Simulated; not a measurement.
# Sr: a line through an energy map

Aim: follow the energy of Sr (P6_3/mmc, No. 194; 2 atoms in the cell) along one coordinate, c/a of the conventional cell, with the other held at volume per atom = 50.3 Å³.

This is Sr in the hcp structure; at room conditions it is fcc.

Method: DFT PBEsol, scalar-relativistic, plane waves, PAW.

17 further runs of the same task are left out: 1 that didn't finish, 16 set aside as unsound or not needed.

## 1. The system as given

The structure is hexagonal, space group P6_3/mmc (No. 194). Conventional cell: a = 4.195 Å, b = 4.195 Å, c = 6.879 Å, α = 90.00°, β = 90.00°, γ = 120.00°. Around Sr (site symmetry -6m2) lie 12 Sr at 4.19 to 4.21 Å.

Structure file:

```
CELL_PARAMETERS angstrom
4.19454 0.00000 0.00000
-2.09727 3.63258 0.00000
0.00000 0.00000 6.87853
ATOMIC_POSITIONS crystal
Sr 0.33333 0.66667 0.25000
Sr 0.66667 0.33333 0.75000
```

This cell was relaxed beforehand with the same method: volume 52.40 Å³/atom, gap on the mesh none (metal).

## 2. What is varied

The energy is mapped over volume and the cell's shape.

The axes are (1) volume per atom: 7 values from 46.1 to 58.7 Å³; (2) c/a of the conventional cell: 7 values from 1.514 to 1.777.

Nothing else is relaxed (symmetry fixes all fractional coordinates). Energies count from the relaxed crystal. Points are written as (first, second).

## 3. The run at (50.3 Å³, 1.514)

The input, input.yaml:

```yaml
crystal:
  lattice:
    - [4.2499582492, 0.0, 0.0]
    - [-2.1249791246, 3.6805718088, 0.0]
    - [0.0, 0.0, 6.4323118101]
  atoms:
    - { symbol: Sr, position: [0.3333333333, 0.6666666667, 0.25] }
    - { symbol: Sr, position: [0.6666666667, 0.3333333333, 0.75] }
basis:
  ecutwfc: 420
kpoints:
  mp_grid: { grid: [15, 15, 8] }
hamiltonian:
  xc: pbesol
  pseudopotentials: { kind: paw }
scf:
  occupations: { method: gaussian, width: 0.15 }
output:
  forces: true
  stress: true
  eigenvalues: true
```

Launch:

```
dft run input.yaml --threads 1 --pin off --max-ram 2048MiB --backend cpu --events-out ev --progress --plain --runs-dir out
```

What it wrote, cut to the lines that bear on the results:

```text
Warning: RAYON_NUM_THREADS=1 ignored (pool sized by the plan → 1); use --threads N
[...]
Pseudopotentials: kind: paw
Pseudopotential: Sr, paw, valence charge 10, recommended cutoff 420 eV (normal), Sr.paw
Functional definition: PBEsol
[...]
Crystal: 2 atoms, lattice volume = 100.616 Å³
Basis set: ecut = 420 eV, 1959 PW (Γ), exchange–correlation on 60×60×90 points (8 copies of the dense FFT grid, shifted against one another)
Bands: 14, of which v1, the nominal top of the filled ones, is band 10 counted from 1 (9 counted from 0)
Symmetry: 24 space group operations
Space group: P63/mmc (ITA 194), of the structure as read, at distance tolerance 4.7e-5 Å
k-points: 135 of 1800
[...]
SCF iter   1: F=—  HF=-6984.392331 eV  |F-HF|=—  |Δ(HF+E_count)|=         —  Δρ=1.94e-3  dr2=6.86e-3  ethr=1.77e-3  ⟨swp⟩=8.1  Hψ=13501  notcnv=0
[...]
SCF iter   6: F=-6984.391651 eV  HF=-6984.391651 eV  |F-HF|=4.08e-9  |Δ(HF+E_count)|=   2.83e-8  Δρ=4.16e-6  dr2=2.39e-8  ethr=5.00e-10  ⟨swp⟩=7.1  Hψ=10278  notcnv=0
[...]
SCF converged after 6 iterations
Free energy (F): -6984.391651 eV
[...]
E sigma→0 (E₀):  -6984.378128 eV
Entropy (-TS):   -0.027046 eV (-13.523 meV/atom)
Fermi energy:    5.629042 eV
[...]
--- Forces (eV/Å), atoms counted from 1 ---
  atom   1  Sr     0.00000000     0.00000000     0.00000000
  atom   2  Sr    -0.00000000     0.00000000     0.00000000
[...]
--- Stress (GPa, compression-positive) ---
       -0.021093       0.000000       0.000000
        0.000000      -0.021093       0.000000
        0.000000       0.000000       1.883687
  P = ⅓ Tr σ = 0.6138 GPa (6.138 kbar)
--- Band table (eV; the first three rows and the last of 135) ---
  k-point 0: bands = ["-30.7271", "-30.6975", "-12.9214", "-12.6658", "-12.6658", "-12.6107", "-12.6107", "-12.5991", "1.8236", "4.6089", "6.1519", "7.8841", "7.8841", "8.4134"]
[...]
```

It took 17 s on 1 thread of Arm Neoverse N1, shared host; peak memory 0.43 GiB.

That is 20.1 meV/atom from the zero.

## 4. The run at (50.3 Å³, 1.554)

Edit input.yaml of step 3 so:

```diff
@@ -2,5 +2,5 @@
   lattice:
-    - [4.2499582492, 0.0, 0.0]
-    - [-2.1249791246, 3.6805718088, 0.0]
-    - [0.0, 0.0, 6.4323118101]
+    - [4.2122605815, 0.0, 0.0]
+    - [-2.1061302908, 3.647924671, 0.0]
+    - [0.0, 0.0, 6.547959074]
   atoms:
```

Launch:

```
dft run input.yaml --threads 1 --pin off --max-ram 2048MiB --backend cpu --events-out ev --progress --plain --runs-dir out
```

What it wrote, cut to the lines that bear on the results:

```text
[...]
SCF converged after 6 iterations
Free energy (F): -6984.409887 eV
[...]
E sigma→0 (E₀):  -6984.396406 eV
Entropy (-TS):   -0.026961 eV (-13.480 meV/atom)
Fermi energy:    5.635805 eV
[...]
--- Forces (eV/Å), atoms counted from 1 ---
  atom   1  Sr     0.00000000     0.00000000     0.00000000
  atom   2  Sr    -0.00000000    -0.00000000     0.00000000
[...]
--- Stress (GPa, compression-positive) ---
        0.121092       0.000000       0.000000
        0.000000       0.121092       0.000000
        0.000000       0.000000       1.462149
  P = ⅓ Tr σ = 0.5681 GPa (5.681 kbar)
--- Band table (eV; the first three rows and the last of 135) ---
  k-point 0: bands = ["-30.7225", "-30.6958", "-12.9030", "-12.6546", "-12.6546", "-12.6066", "-12.6066", "-12.5975", "1.8231", "4.5492", "6.0252", "7.9308", "7.9308", "8.2784"]
[...]
```

Run time: 17 s. Hardware: 1 thread of Arm Neoverse N1, shared host; peak memory 0.42 GiB.

On the map this point reads 11.0 meV/atom.

## 5. The run at (50.3 Å³, 1.597)

Edit input.yaml of step 4 so:

```diff
@@ -2,5 +2,5 @@
   lattice:
-    - [4.2122605815, 0.0, 0.0]
-    - [-2.1061302908, 3.647924671, 0.0]
-    - [0.0, 0.0, 6.547959074]
+    - [4.1749065977, 0.0, 0.0]
+    - [-2.0874532989, 3.615575172, 0.0]
+    - [0.0, 0.0, 6.6656558739]
   atoms:
@@ -21 +21,5 @@
   eigenvalues: true
+  write_density: true
+  write_potential: true
+  elf: true
+  volumetric_format: npy
```

Launch:

```
dft run input.yaml --threads 1 --pin off --max-ram 2048MiB --backend cpu --events-out ev --progress --plain --runs-dir out
```

What it wrote, cut to the lines that bear on the results:

```text
Warning: RAYON_NUM_THREADS=1 ignored (pool sized by the plan → 1); use --threads N
[...]
[... 3 set-up lines as earlier in the session ...]
[...]
Crystal: 2 atoms, lattice volume = 100.616 Å³
Basis set: ecut = 420 eV, 1949 PW (Γ), exchange–correlation on 60×60×90 points (8 copies of the dense FFT grid, shifted against one another)
Bands: 14, of which v1, the nominal top of the filled ones, is band 10 counted from 1 (9 counted from 0)
[... 2 set-up lines as earlier in the session ...]
k-points: 135 of 1800
[...]
SCF iter   1: F=—  HF=-6984.422129 eV  |F-HF|=—  |Δ(HF+E_count)|=         —  Δρ=2.08e-3  dr2=7.96e-3  ethr=1.77e-3  ⟨swp⟩=8.1  Hψ=13545  notcnv=0
[...]
SCF iter   6: F=-6984.421415 eV  HF=-6984.421415 eV  |F-HF|=1.70e-9  |Δ(HF+E_count)|=   3.96e-8  Δρ=3.07e-6  dr2=9.70e-9  ethr=5.00e-10  ⟨swp⟩=11.6  Hψ=16034  notcnv=0
[...]
SCF converged after 6 iterations
Free energy (F): -6984.421415 eV
[...]
E sigma→0 (E₀):  -6984.407824 eV
Entropy (-TS):   -0.027182 eV (-13.591 meV/atom)
Fermi energy:    5.635891 eV
[...]
--- Forces (eV/Å), atoms counted from 1 ---
  atom   1  Sr    -0.00000000     0.00000000     0.00000000
  atom   2  Sr     0.00000000     0.00000000     0.00000000
[...]
--- Stress (GPa, compression-positive) ---
        0.291843       0.000000      -0.000000
        0.000000       0.291843       0.000000
       -0.000000       0.000000       1.002783
  P = ⅓ Tr σ = 0.5288 GPa (5.288 kbar)
--- Band table (eV; the first three rows and the last of 135) ---
  k-point 0: bands = ["-30.7205", "-30.6968", "-12.8865", "-12.6461", "-12.6461", "-12.6044", "-12.6044", "-12.5982", "1.8231", "4.4839", "5.9056", "7.9736", "7.9736", "8.1377"]
[...]
```

It took 24 s on 1 thread of Arm Neoverse N1, shared host; peak memory 0.42 GiB.

Density in a lattice plane of the grid's cell (edges 4.17 and 6.67 Å, at 0.333 of the third edge), which holds Sr.

Ten even steps from '0' (0.05 e/Å³) to '9' (2.65 e/Å³):
```
0000000000000000
0000000001121000
0000000025775310
0000000159999720
0000000269659831
0000000159999720
0000000025775310
0000000001121000
0000000000000000
0000000000000000
0000000000000000
0000000000000000
0000000000000000
0000000000000000
0000000000000000
0000000000000000
0000000000000000
0000000000000000
0000000000000000
0000000000000000
```
Columns run along the first of these edges and rows up along the second, over one cell in 16 and 20 even steps from the bottom left corner. Atoms in the plane (fractional): Sr at (0.67, 0.75).

ELF in the same plane.

Ten even steps from ' ' (0.06) to '@' (0.86):
```
::==++++==--..      ....      ..
  ::==++--..    --++####**==..  
  ..----..    ==%%@@@@@@@@@@++..
    ::::..  ::##@@@@++==%%@@%%--
    ..::    ::%%@@##    ++@@@@==
    ::::..  ::##@@@@++==%%@@%%--
  ..----..    ==%%@@@@@@@@@@++..
  ::==++--..    --++####**==..  
::==++++==--..      ....      ..
============--::..        ..::--
::::......::--------------------
            ..::====++++++==--..
              ..::==++++==--..  
    ......      ..--++++==::    
  ..::::..      ..--==++==::    
    ......      ..--++++==::    
              ..::==++++==--..  
            ..::====++++++==--..
::::......::--------------------
============--::..        ..::--
```
Columns run along the first of these edges and rows up along the second, over one cell in 16 and 20 even steps from the bottom left corner. Atoms in the plane (fractional): Sr at (0.67, 0.75).

Both are smooth fields of the valence electrons: close to the nuclei they are not physical.

Outside the cores ELF peaks at 0.62 between the atoms, 2.9 Å from Sr.

That is 5.3 meV/atom from the zero.

## 6. Point (50.3 Å³, 1.640)

Edit input.yaml of step 5 so:

```diff
@@ -2,5 +2,5 @@
   lattice:
-    - [4.1749065977, 0.0, 0.0]
-    - [-2.0874532989, 3.615575172, 0.0]
-    - [0.0, 0.0, 6.6656558739]
+    - [4.1378524216, 0.0, 0.0]
+    - [-2.0689262108, 3.5834853142, 0.0]
+    - [0.0, 0.0, 6.7855713528]
   atoms:
@@ -21,5 +21 @@
   eigenvalues: true
-  write_density: true
-  write_potential: true
-  elf: true
-  volumetric_format: npy
```

Launch:

```
dft run input.yaml --threads 1 --pin off --max-ram 2048MiB --backend cpu --events-out ev --progress --plain --runs-dir out
```

What it wrote, cut to the lines that bear on the results:

```text
Warning: RAYON_NUM_THREADS=1 ignored (pool sized by the plan → 1); use --threads N
[...]
[... 3 set-up lines as earlier in the session ...]
[...]
Crystal: 2 atoms, lattice volume = 100.616 Å³
Basis set: ecut = 420 eV, 1967 PW (Γ), exchange–correlation on 60×60×96 points (8 copies of the dense FFT grid, shifted against one another)
Bands: 14, of which v1, the nominal top of the filled ones, is band 10 counted from 1 (9 counted from 0)
[... 2 set-up lines as earlier in the session ...]
k-points: 135 of 1800
[...]
SCF iter   1: F=—  HF=-6984.426398 eV  |F-HF|=—  |Δ(HF+E_count)|=         —  Δρ=2.13e-3  dr2=8.18e-3  ethr=1.77e-3  ⟨swp⟩=8.2  Hψ=13534  notcnv=0
[...]
SCF iter   6: F=-6984.425643 eV  HF=-6984.425643 eV  |F-HF|=1.15e-9  |Δ(HF+E_count)|=   2.94e-8  Δρ=3.48e-6  dr2=9.04e-9  ethr=5.00e-10  ⟨swp⟩=7.0  Hψ=10279  notcnv=0
[...]
SCF converged after 6 iterations
Free energy (F): -6984.425643 eV
[...]
E sigma→0 (E₀):  -6984.411733 eV
Entropy (-TS):   -0.027820 eV (-13.910 meV/atom)
Fermi energy:    5.629015 eV
[...]
--- Forces (eV/Å), atoms counted from 1 ---
  atom   1  Sr     0.00000000    -0.00000000     0.00000000
  atom   2  Sr     0.00000000     0.00000000     0.00000000
[...]
--- Stress (GPa, compression-positive) ---
        0.494803       0.000000       0.000000
        0.000000       0.494803       0.000000
        0.000000       0.000000       0.533543
  P = ⅓ Tr σ = 0.5077 GPa (5.077 kbar)
--- Band table (eV; the first three rows and the last of 135) ---
  k-point 0: bands = ["-30.7217", "-30.7006", "-12.8724", "-12.6404", "-12.6404", "-12.6045", "-12.6045", "-12.6019", "1.8233", "4.4132", "5.7927", "7.9926", "8.0124", "8.0124"]
[...]
```

Wall time 15 s (1 thread of Arm Neoverse N1, shared host); peak memory 0.43 GiB.

On the map this point reads 3.1 meV/atom.

## 7. Grid point (50.3 Å³, 1.684)

Edit input.yaml of step 6 so:

```diff
@@ -2,5 +2,5 @@
   lattice:
-    - [4.1378524216, 0.0, 0.0]
-    - [-2.0689262108, 3.5834853142, 0.0]
-    - [0.0, 0.0, 6.7855713528]
+    - [4.101150018, 0.0, 0.0]
+    - [-2.050575009, 3.5517001003, 0.0]
+    - [0.0, 0.0, 6.9075669754]
   atoms:
@@ -21 +21,5 @@
   eigenvalues: true
+  write_density: true
+  write_potential: true
+  elf: true
+  volumetric_format: npy
```

Launch:

```
dft run input.yaml --threads 1 --pin off --max-ram 2048MiB --backend cpu --events-out ev --progress --plain --runs-dir out
```

What it wrote, cut to the lines that bear on the results:

```text
[...]
SCF converged after 6 iterations
Free energy (F): -6984.422163 eV
[...]
E sigma→0 (E₀):  -6984.407907 eV
Entropy (-TS):   -0.028512 eV (-14.256 meV/atom)
Fermi energy:    5.616967 eV
[...]
--- Forces (eV/Å), atoms counted from 1 ---
  atom   1  Sr    -0.00000000    -0.00000000     0.00000000
  atom   2  Sr     0.00000000     0.00000000     0.00000000
[...]
--- Stress (GPa, compression-positive) ---
        0.731316       0.000000       0.000000
        0.000000       0.731316       0.000000
        0.000000       0.000000       0.064563
  P = ⅓ Tr σ = 0.5091 GPa (5.091 kbar)
--- Band table (eV; the first three rows and the last of 135) ---
  k-point 0: bands = ["-30.7258", "-30.7072", "-12.8611", "-12.6374", "-12.6374", "-12.6085", "-12.6066", "-12.6066", "1.8238", "4.3376", "5.6865", "7.8446", "8.0469", "8.0469"]
[...]
```

It took 22 s on 1 thread of Arm Neoverse N1, shared host; peak memory 0.42 GiB.

Density in a lattice plane of the grid's cell (edges 4.10 and 6.91 Å, at 0.333 of the third edge), which holds Sr.

Ten even steps from ' ' (0.05 e/Å³) to '@' (2.70 e/Å³):
```
                            
                ......      
              ::++****==..  
            ..++@@@@@@%%--..
            ::**@@++**@@++..
            ..++@@@@@@%%--..
              ::++****==..  
                ......      
                            
                            
                            
                            
                            
                            
                            
                            
                            
                            
                            
                            
```
Columns run along the first of these edges and rows up along the second, over one cell in 14 and 20 even steps from the bottom left corner. Atoms in the plane (fractional): Sr at (0.67, 0.75).

ELF in the same plane.

Ten even steps from ' ' (0.06) to '@' (0.85):
```
::==++++==::              ..
  --++==::    ::++****==..  
  ..--::    --%%@@@@@@@@##::
    ::..  ..##@@@@++**@@@@++
    ....  ::%%@@**    %%@@**
    ::..  ..##@@%%++**@@@@++
  ..--::    --%%@@@@@@@@##::
  --++==::    ::++##**==..  
::==++++==::              ..
==========--::....    ..::--
::::....::----==------====--
          ..::==++++++==--..
              ::==++++--..  
  ..::..      ..--====::    
  ..--::..    ..--====::    
  ..::::      ..--====::    
              ::==++++--..  
          ..::--++++++==--..
::::....::----==------====--
============::..      ..::--
```
Columns run along the first of these edges and rows up along the second, over one cell in 14 and 20 even steps from the bottom left corner. Atoms in the plane (fractional): Sr at (0.67, 0.75).

Both are smooth fields of the valence electrons: close to the nuclei they are not physical.

Outside the cores ELF peaks at 0.64 between the atoms, 2.9 Å from Sr.

On the map this point reads 4.9 meV/atom.

## 8. The run at (50.3 Å³, 1.777)

Edit input.yaml of step 7 so:

```diff
@@ -2,5 +2,5 @@
   lattice:
-    - [4.101150018, 0.0, 0.0]
-    - [-2.050575009, 3.5517001003, 0.0]
-    - [0.0, 0.0, 6.9075669754]
+    - [4.0287095394, 0.0, 0.0]
+    - [-2.0143547697, 3.4889648056, 0.0]
+    - [0.0, 0.0, 7.1582111096]
   atoms:
@@ -21,5 +21 @@
   eigenvalues: true
-  write_density: true
-  write_potential: true
-  elf: true
-  volumetric_format: npy
```

Launch:

```
dft run input.yaml --threads 1 --pin off --max-ram 2048MiB --backend cpu --events-out ev --progress --plain --runs-dir out
```

What it wrote, cut to the lines that bear on the results:

```text
Warning: RAYON_NUM_THREADS=1 ignored (pool sized by the plan → 1); use --threads N
[...]
[... 3 set-up lines as earlier in the session ...]
[...]
Crystal: 2 atoms, lattice volume = 100.616 Å³
Basis set: ecut = 420 eV, 1979 PW (Γ), exchange–correlation on 54×54×96 points (8 copies of the dense FFT grid, shifted against one another)
Bands: 14, of which v1, the nominal top of the filled ones, is band 10 counted from 1 (9 counted from 0)
[... 2 set-up lines as earlier in the session ...]
k-points: 135 of 1800
[...]
SCF iter   1: F=—  HF=-6984.390947 eV  |F-HF|=—  |Δ(HF+E_count)|=         —  Δρ=2.19e-3  dr2=8.17e-3  ethr=1.77e-3  ⟨swp⟩=8.2  Hψ=13470  notcnv=0
[...]
SCF iter   6: F=-6984.390253 eV  HF=-6984.390253 eV  |F-HF|=1.73e-10  |Δ(HF+E_count)|=   4.33e-8  Δρ=3.02e-6  dr2=8.01e-9  ethr=5.00e-10  ⟨swp⟩=7.1  Hψ=10653  notcnv=0
[...]
SCF converged after 6 iterations
Free energy (F): -6984.390253 eV
[...]
E sigma→0 (E₀):  -6984.376206 eV
Entropy (-TS):   -0.028094 eV (-14.047 meV/atom)
Fermi energy:    5.586586 eV
[...]
--- Forces (eV/Å), atoms counted from 1 ---
  atom   1  Sr     0.00000000    -0.00000000     0.00000000
  atom   2  Sr     0.00000000     0.00000000     0.00000000
[...]
--- Stress (GPa, compression-positive) ---
        1.309478       0.000000       0.000000
        0.000000       1.309478       0.000000
        0.000000       0.000000      -0.911399
  P = ⅓ Tr σ = 0.5692 GPa (5.692 kbar)
--- Band table (eV; the first three rows and the last of 135) ---
  k-point 0: bands = ["-30.7410", "-30.7267", "-12.8471", "-12.6360", "-12.6360", "-12.6301", "-12.6138", "-12.6138", "1.8253", "4.1738", "5.4923", "7.5453", "8.1045", "8.1045"]
[...]
```

Wall time 15 s (1 thread of Arm Neoverse N1, shared host); peak memory 0.42 GiB.

On the map this point reads 20.8 meV/atom.

## 9. What came out

| c/a of the conventional cell | step | energy (meV/atom) | slope (meV/atom per unit) | pressure (GPa) |
| --- | --- | --- | --- | --- |
| 1.514 | 3 | 20.1 | −263 | 0.614 |
| 1.554 | 4 | 11.0 | −181 | 0.568 |
| 1.597 | 5 | 5.3 | −93 | 0.529 |
| 1.640 | 6 | 3.1 | −5 | 0.508 |
| 1.684 | 7 | 4.9 | 83 | 0.509 |
| 1.730 | – | 10.7 | 171 | 0.530 |
| 1.777 | 8 | 20.8 | 262 | 0.569 |

Energies count from the relaxed crystal. Rows without a step come from runs not printed here or follow by symmetry. Slopes come from the forces (and the stress, where the cell changes), not from differences of energies.

**Reading.** Along the line the energy is lowest at 1.640, 3.1 meV/atom from the zero. Energies and slopes round the minimum, fitted together, put the minimum at 1.6424, with a curvature of about 2000 meV/atom per (unit)². The highest point computed, at 1.777, lies 17.7 meV/atom above the lowest. This is one cut through a surface in two coordinates; the map's lowest point lies off it.
